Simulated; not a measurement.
# Rh: structure types compared

Which of 2 starting structures gives the lowest energy for Rh? Each is relaxed alike.

Program: an electronic-structure code. Level of theory: DFT PBEsol, scalar-relativistic, plane waves, PAW. These are calculated values, not measurements.

## 1. The system as given

Symmetry: Fm-3m, No. 225, cubic system. The conventional cell has a = 3.806 Å, b = 3.806 Å, c = 3.806 Å, α = 90.00°, β = 90.00°, γ = 90.00°. Around Rh (site symmetry m-3m) lie 12 Rh at 2.69 Å.

Coordinates:

```xyz
1
Lattice="0.0000 1.9030 1.9030 1.9030 0.0000 1.9030 1.9030 1.9030 0.0000" Properties=species:S:1:pos:R:3 pbc="T T T"
Rh    0.0000    0.0000    0.0000
```

This is candidate A: structure listed in a database for this formula (Fm-3m, No. 225).

## 2. A first look at the start (candidate A)

File input.yaml:

```yaml
crystal:
  lattice:
    - [0.0, 1.9029860865, 1.9029860865]
    - [1.9029860865, 0.0, 1.9029860865]
    - [1.9029860865, 1.9029860865, 0.0]
  atoms:
    - { symbol: Rh, position: [0.0, 0.0, 0.0] }
basis:
  ecutwfc: 420
kpoints:
  mp_grid: { grid: [8, 8, 8] }
hamiltonian:
  xc: pbesol
scf:
  occupations: { method: gaussian, width: 0.1 }
  lower_state_search: "off"
output:
  forces: true
  stress: true
  eigenvalues: true
```

Standard output, shortened:

```text
Warning: RAYON_NUM_THREADS=1 ignored (pool sized by the plan → 1); use --threads N
[...]
Pseudopotentials: kind: paw
Pseudopotential: Rh, paw, valence charge 17, recommended cutoff 420 eV (normal), Rh.paw
Functional definition: PBEsol
[...]
Crystal: 1 atoms, lattice volume = 13.783 Å³
Basis set: ecut = 420 eV, 283 PW (Γ), exchange–correlation on 36×36×36 points (8 copies of the dense FFT grid, shifted against one another)
Bands: 13, of which v1, the nominal top of the filled ones, is band 9 counted from 1 (8 counted from 0)
Symmetry: 48 space group operations
Space group: Fm-3m (ITA 225), of the structure as read, at distance tolerance 2.4e-5 Å
k-points: 29 of 512
[...]
SCF converged after 6 iterations
Free energy (F): -6338.710465 eV
[...]
E sigma→0 (E₀):  -6338.705480 eV
Entropy (-TS):   -0.009969 eV (-9.969 meV/atom)
Fermi energy:    22.211467 eV
[...]
--- Forces (eV/Å), atoms counted from 1 ---
  atom   1  Rh     0.00000000     0.00000000    -0.00000000
[...]
--- Stress (GPa, compression-positive) ---
       -4.881089       0.000000      -0.000000
        0.000000      -4.881089       0.000000
       -0.000000       0.000000      -4.881089
  P = ⅓ Tr σ = -4.8811 GPa (-48.811 kbar)
--- Band table (eV; the first three rows and the last of 29) ---
  k-point 0: bands = ["-56.5977", "-24.0908", "-24.0908", "-24.0908", "14.1357", "19.1030", "19.1030", "19.1030", "21.2198", "21.2198", "37.8978", "43.2217", "43.2217"]
[...]
```

Run time: 0.65 s. Hardware: 1 thread of an Arm CPU, shared host; peak memory 0.24 GiB.

Read-out: pressure -4.9 GPa, largest force 0.00 eV/Å, gap on this mesh none (metal). Stress or forces are large, so a loose relaxation on a coarse mesh comes first.

## 3. Rough relaxation on the coarse mesh (candidate A)

input.yaml, as its differences from that of step 2:

```diff
@@ -20 +20,6 @@
   eigenvalues: true
+relax:
+  adjacent_minimum: "off"
+  f_tol: 0.04
+  max_steps: 70
+  cell: { stress_tol: 0.4 }
```

Standard output:

```text
Warning: RAYON_NUM_THREADS=1 ignored (pool sized by the plan → 1); use --threads N
Engine: dft, aarch64-unknown-linux-gnu
[... 3 set-up lines as earlier in the session ...]
  exchange = pbesol_x
  correlation = pbesol_c
Crystal: 1 atoms, lattice volume = 13.783 Å³
Basis set: ecut = 420 eV, 283 PW (Γ), exchange–correlation on 36×36×36 points (8 copies of the dense FFT grid, shifted against one another)
Bands: 13, of which v1, the nominal top of the filled ones, is band 9 counted from 1 (8 counted from 0)
[... 2 set-up lines as earlier in the session ...]
k-points: 29 of 512
Non-local potential: Rh, projectors of the file, l = 0: 3, l = 1: 2, l = 2: 2, l = 3: 1
PAW form: soft (Blöchl's): semilocal exchange-correlation on the pseudo side does not see the compensation charge
PAW frozen core: Rh, regenerated for the run's functional, and the local potential with it (the file was generated under x = pbe(κ = 0.804, μ = 0.2195149727645171), c = pbe(β = 0.06672455060314922))
PAW one-centre angular grid: Rh, 590 points (default); XC on 64 Gauss nodes
Initial density: superposition of atomic densities (neutral atoms: chi_scale 0, normalization atom), corrected by the library's trained network
Initial wavefunctions: pseudopotential atomic-orbital guess
Functional: x = pbesol(κ = 0.804, μ = 0.12345679012345678), c = pbesol(β = 0.046)
SCF iter   1: F=—  HF=-6338.712055 eV  |F-HF|=—  |Δ(HF+E_count)|=         —  Δρ=8.76e-3  dr2=5.59e-3  ethr=1.77e-3  ⟨swp⟩=4.9  Hψ=2040  notcnv=0
preconditioner: auto → none  [metal: Δε(μ)=0.094 eV  Ē_g=13.962 eV  σ=0.100 eV  W_gap=0.47  n_scr=0 (ndim 8)  ℏωp=30.0 eV  f_vac=0.000  D(μ)=1.95/eV (n_scr^D=26)]
SCF iter   2: F=—  HF=-6338.710620 eV  |F-HF|=—  |Δ(HF+E_count)|=   1.44e-3  Δρ=3.51e-3  dr2=6.07e-4  ethr=3.29e-5  ⟨swp⟩=2.6  Hψ=821  notcnv=0
SCF iter   3: F=—  HF=-6338.710468 eV  |F-HF|=—  |Δ(HF+E_count)|=   1.52e-4  Δρ=1.81e-3  dr2=5.54e-5  ethr=3.57e-6  ⟨swp⟩=2.6  Hψ=567  notcnv=0
SCF iter   4: F=—  HF=-6338.710465 eV  |F-HF|=—  |Δ(HF+E_count)|=   3.10e-6  Δρ=1.06e-4  dr2=3.56e-7  ethr=3.26e-7  ⟨swp⟩=1.5  Hψ=481  notcnv=0
iter 5 did not close the SCF: its close was put off for the readings that it lacked (scf_convergence_deferred on its scf_iter line)
SCF iter   5: F=-6338.710465 eV  HF=-6338.710465 eV  |F-HF|=1.36e-9  |Δ(HF+E_count)|=   1.22e-7  Δρ=1.32e-5  dr2=7.21e-9  ethr=2.10e-9  ⟨swp⟩=2.1  Hψ=554  notcnv=0
SCF iter   6: F=-6338.710465 eV  HF=-6338.710465 eV  |F-HF|=1.18e-11  |Δ(HF+E_count)|=   1.44e-9  Δρ=2.09e-6  dr2=1.41e-10  ethr=4.24e-11  ⟨swp⟩=2.0  Hψ=1305  notcnv=0
SCF 1 converged in 6 iterations: F = -6338.710465 eV  dr2 = 1.41e-10
relax step   1: F+E_penalty+E_count = -6338.71046468 eV  Δ(F+E_penalty+E_count) = +0.000e0 eV  max|allowed force component| = 0.000e0 eV/Å  Δτ_max = 0.0000 Å  P = -4.881 GPa  Ω = 13.783 Å³  (6 SCF iters, dr2 threshold 1.00e-7 eV, accepted)
Crystal: 1 atoms, lattice volume = 13.342 Å³
Basis set: ecut = 420 eV, 259 PW (Γ), exchange–correlation on 36×36×36 points (8 copies of the dense FFT grid, shifted against one another)
Initial density: handed on by an earlier stage of this run
Initial wavefunctions: those handed on with the density
iter 1 solved again at ethr=7.25e-6 eV; its pass at ethr=3.10e-3 eV (dr2=1.23e-3 eV) is discarded
SCF iter   1: F=—  HF=-6338.711845 eV  |F-HF|=—  |Δ(HF+E_count)|=         —  Δρ=3.12e-3  dr2=1.03e-3  ethr=7.25e-6  ⟨swp⟩=1.2  Hψ=2534  notcnv=0
preconditioner: auto → none  [insulator: Δε(μ)=0.101 eV  Ē_g=14.334 eV  σ=0.100 eV  W_gap=0.50  n_scr=0 (ndim 8)  ℏωp=30.5 eV  f_vac=0.000  D(μ)=1.83/eV (n_scr^D=26)  ε∞_Penn≈5.5]
SCF iter   2: F=—  HF=-6338.711614 eV  |F-HF|=—  |Δ(HF+E_count)|=   2.30e-4  Δρ=1.45e-3  dr2=1.05e-4  ethr=6.07e-6  ⟨swp⟩=2.2  Hψ=515  notcnv=0
SCF iter   3: F=—  HF=-6338.711596 eV  |F-HF|=—  |Δ(HF+E_count)|=   1.84e-5  Δρ=6.24e-4  dr2=1.55e-5  ethr=6.16e-7  ⟨swp⟩=2.8  Hψ=591  notcnv=0
SCF iter   4: F=—  HF=-6338.711604 eV  |F-HF|=—  |Δ(HF+E_count)|=   7.97e-6  Δρ=7.13e-5  dr2=1.65e-7  ethr=9.10e-8  ⟨swp⟩=1.0  Hψ=377  notcnv=0
SCF iter   5: F=-6338.711604 eV  HF=-6338.711604 eV  |F-HF|=2.03e-10  |Δ(HF+E_count)|=   1.57e-7  Δρ=5.56e-6  dr2=5.91e-10  ethr=5.88e-10  ⟨swp⟩=4.3  Hψ=1207  notcnv=0
SCF 2 converged in 5 iterations: F = -6338.711604 eV  dr2 = 5.91e-10
relax step   2: F+E_penalty+E_count = -6338.71160418 eV  Δ(F+E_penalty+E_count) = -1.140e-3 eV  max|allowed force component| = 0.000e0 eV/Å  Δτ_max = 0.0000 Å  P = +4.557 GPa  Ω = 13.342 Å³  energy of the carried Pulay correction = +2.648e-4 eV  (5 SCF iters, dr2 threshold 1.00e-7 eV, accepted)
Crystal: 1 atoms, lattice volume = 13.551 Å³
iter 1 solved again at ethr=1.20e-6 eV; its pass at ethr=3.10e-3 eV (dr2=2.05e-4 eV) is discarded
SCF iter   1: F=—  HF=-6338.714354 eV  |F-HF|=—  |Δ(HF+E_count)|=         —  Δρ=1.47e-3  dr2=2.35e-4  ethr=1.20e-6  ⟨swp⟩=1.9  Hψ=2525  notcnv=0
preconditioner: auto → none  [metal: Δε(μ)=0.099 eV  Ē_g=14.171 eV  σ=0.100 eV  W_gap=0.49  n_scr=0 (ndim 8)  ℏωp=30.3 eV  f_vac=0.000  D(μ)=1.92/eV (n_scr^D=26)]
SCF iter   2: F=—  HF=-6338.714304 eV  |F-HF|=—  |Δ(HF+E_count)|=   4.96e-5  Δρ=7.03e-4  dr2=2.55e-5  ethr=1.20e-6  ⟨swp⟩=2.2  Hψ=528  notcnv=0
SCF iter   3: F=—  HF=-6338.714302 eV  |F-HF|=—  |Δ(HF+E_count)|=   2.90e-6  Δρ=3.01e-4  dr2=3.72e-6  ethr=1.50e-7  ⟨swp⟩=2.6  Hψ=575  notcnv=0
SCF iter   4: F=-6338.714302 eV  HF=-6338.714302 eV  |F-HF|=3.12e-8  |Δ(HF+E_count)|=   7.72e-7  Δρ=3.53e-5  dr2=3.97e-8  ethr=5.88e-10  ⟨swp⟩=3.1  Hψ=1374  notcnv=0
SCF 3 converged in 4 iterations: F = -6338.714302 eV  dr2 = 3.97e-8
relax step   3: F+E_penalty+E_count = -6338.71430240 eV  Δ(F+E_penalty+E_count) = -2.698e-3 eV  max|allowed force component| = 0.000e0 eV/Å  Δτ_max = 0.0000 Å  P = -0.157 GPa  Ω = 13.551 Å³  energy of the carried Pulay correction = +1.380e-4 eV  (4 SCF iters, dr2 threshold 1.00e-7 eV, accepted)
Initial wavefunctions: pseudopotential atomic-orbital guess (no wavefunctions were taken with the density)
iter 1 solved again at ethr=1.65e-8 eV; its pass at ethr=3.10e-3 eV (dr2=2.80e-6 eV) is discarded
SCF iter   1: F=—  HF=-6338.714170 eV  |F-HF|=—  |Δ(HF+E_count)|=         —  Δρ=5.14e-5  dr2=5.07e-8  ethr=1.65e-8  ⟨swp⟩=3.0  Hψ=3106  notcnv=0
preconditioner: auto → none  [metal: Δε(μ)=0.099 eV  Ē_g=14.167 eV  σ=0.100 eV  W_gap=0.49  n_scr=0 (ndim 8)  ℏωp=30.3 eV  f_vac=0.000  D(μ)=1.92/eV (n_scr^D=26)]
SCF iter   2: F=—  HF=-6338.714173 eV  |F-HF|=—  |Δ(HF+E_count)|=   2.39e-6  Δρ=2.61e-5  dr2=1.32e-8  ethr=2.98e-10  ⟨swp⟩=2.0  Hψ=606  notcnv=0
SCF iter   3: F=—  HF=-6338.714173 eV  |F-HF|=—  |Δ(HF+E_count)|=   2.16e-8  Δρ=7.01e-6  dr2=5.85e-9  ethr=7.77e-11  ⟨swp⟩=2.7  Hψ=618  notcnv=0
SCF iter   4: F=-6338.714173 eV  HF=-6338.714173 eV  |F-HF|=2.73e-12  |Δ(HF+E_count)|=   1.75e-9  Δρ=7.08e-7  dr2=1.53e-11  ethr=3.76e-12  ⟨swp⟩=2.8  Hψ=1390  notcnv=0
SCF 4 converged in 4 iterations: F = -6338.714173 eV  dr2 = 1.53e-11
relax step   4: F+E_penalty+E_count = -6338.71417287 eV  Δ(F+E_penalty+E_count) = +1.295e-4 eV  max|allowed force component| = 0.000e0 eV/Å  Δτ_max = 0.0000 Å  P = -0.155 GPa  Ω = 13.551 Å³  stress off target by 1.55e-1 GPa  SCF on the basis re-selected at this cell (its energy is not comparable with the rows above)  (4 SCF iters)
basis re-selected at this cell: Δ(F+E_penalty+E_count) = +1.295e-4 eV, ΔP = +0.002 GPa vs the last step (what re-selecting the basis moved, of the pressure what is left beyond the Pulay correction that the steps carried, after the strain that the cell walked since its last selection, with what the two solves' SCF thresholds leave and, on support functions, any second-order correction that the steps lacked; it is no measure of the basis error at this ecutwfc). This SCF's stress stands 1.55e-1 GPa from its target on what of the cell is left free (relax.cell.stress_tol is 4.00e-1 GPa) and its largest allowed force component is 0.00e0 eV/Å (relax.f_tol is 4.00e-2 eV/Å): within both
SCF converged after 4 iterations
Free energy (F): -6338.714173 eV
Harris-Foulkes:  -6338.714173 eV  (|F-HF|=2.73e-12)
Internal energy: -6338.704596 eV  (E = F + TS)
E sigma→0 (E₀):  -6338.709384 eV
Entropy (-TS):   -0.009577 eV (-9.577 meV/atom)
Fermi energy:    22.702989 eV
--- Per-component energies (eV) ---
  E_band       = -80.863627
  E_kinetic    = 573.836878
  E_local      = -1546.466054  (includes V_loc(G=0)·N_el)
  E_nonlocal   = 356.518882
  E_hartree    = 542.619624
  E_xc         = -220.798526
  E_vxc        = -278.214648  (∫ρ·V_xc dr)
  E_paw        = -3523.923446  (= ΣΔE_a)
  E_vpaw       = -271.778820  (= ΣTr[D̂ρ^β])
  E_aug_tail   = 0.000807  (compensation charges beyond the density's cutoff)
  E_ewald      = -2520.768960
  E_core_change = 0.276200  (= ΣΔE_core)
  E_smearing   = -0.009577  (= −TS)
  E_closure    = -0.000000  (closes the sum)
  Σ components = -6338.714173   (vs F -6338.714173, Δ=0.00e0)
--- Forces (eV/Å), atoms counted from 1 ---
  atom   1  Rh     0.00000000     0.00000000     0.00000000
  max |Σ_I F_I| component: 3.29e-32 eV/Å
--- Stress (GPa, compression-positive) ---
       -0.155012      -0.000000      -0.000000
       -0.000000      -0.155012      -0.000000
       -0.000000       0.000000      -0.155012
  P = ⅓ Tr σ = -0.1550 GPa (-1.550 kbar)
--- Band table (eV; the first three rows and the last of 29) ---
  k-point 0: bands = ["-56.1582", "-23.6290", "-23.6290", "-23.6290", "14.5005", "19.5117", "19.5117", "19.5117", "21.6856", "21.6856", "38.3687", "43.7861", "43.7861"]
  k-point 1: bands = ["-56.1405", "-23.7465", "-23.6449", "-23.6449", "15.1122", "19.2694", "19.7331", "19.7331", "21.5817", "21.5817", "39.2061", "41.3555", "44.6931"]
  k-point 2: bands = ["-56.0978", "-24.0248", "-23.6830", "-23.6830", "16.3190", "19.3640", "19.8879", "19.8879", "21.8460", "21.8460", "37.7324", "40.0230", "46.9044"]
  k-point 28: bands = ["-55.9969", "-24.1405", "-24.1405", "-23.9225", "17.5211", "18.7616", "18.7616", "21.4540", "23.7114", "32.3359", "32.3359", "33.9497", "35.4368"]
--- Relaxed structure (3 steps of the walk, 3 accepted, 1 SCFs on fresh bases) ---
  F+E_penalty+E_count = -6338.71417287 eV   max|allowed force component| = 0.000e0 eV/Å   (the final SCF, on the basis selected at the relaxed cell)
  cell:  # Å, volume = 13.5512 Å³
    - [-2.0381488131582358e-34, 1.8922690414670953, 1.8922690414670953]
    - [1.8922690414670953, -2.7944930992911747e-34, 1.8922690414670953]
    - [1.8922690414670953, 1.8922690414670953, -1.2658814894224982e-34]
  atoms:
    - { symbol: Rh, position: [0.0, 0.0, 0.0] }
```

It took 2.4 s on 1 thread of an Arm CPU, shared host; peak memory 0.26 GiB.

The steps of the relaxation:

| step | E - E(step 1) (eV/cell) | largest force component (eV/Å) | pressure (GPa) | volume (Å³) |
| --- | --- | --- | --- | --- |
| 1 | 0.0000 | 0.0000 | -4.88 | 13.78 |
| 2 | -0.0011 | 0.0000 | 4.56 | 13.34 |
| 3 | -0.0038 | 0.0000 | -0.16 | 13.55 |
| 4 | -0.0037 | 0.0000 | -0.16 | 13.55 |

Step 1 is the start. Step 4 repeats the geometry before it on a plane-wave basis chosen anew for that cell, so its energy need not be comparable with the rows above.

Lengths and angles in the start's conventional setting:

|  | before | after | change |
| --- | --- | --- | --- |
| a (Å) | 3.806 | 3.785 | -0.6 % |
| b (Å) | 3.806 | 3.785 | -0.6 % |
| c (Å) | 3.806 | 3.785 | -0.6 % |
| volume (Å³/atom) | 13.78 | 13.55 | -1.7 % |
| shortest distance (Å) | 2.691 | 2.676 | -0.6 % |
| space group (0.01 Å) | Fm-3m | Fm-3m | same |

Forces and stress were held to the start's 48 operations: a distortion of lower symmetry was not tested.

(Continued in part 2 of 4.)
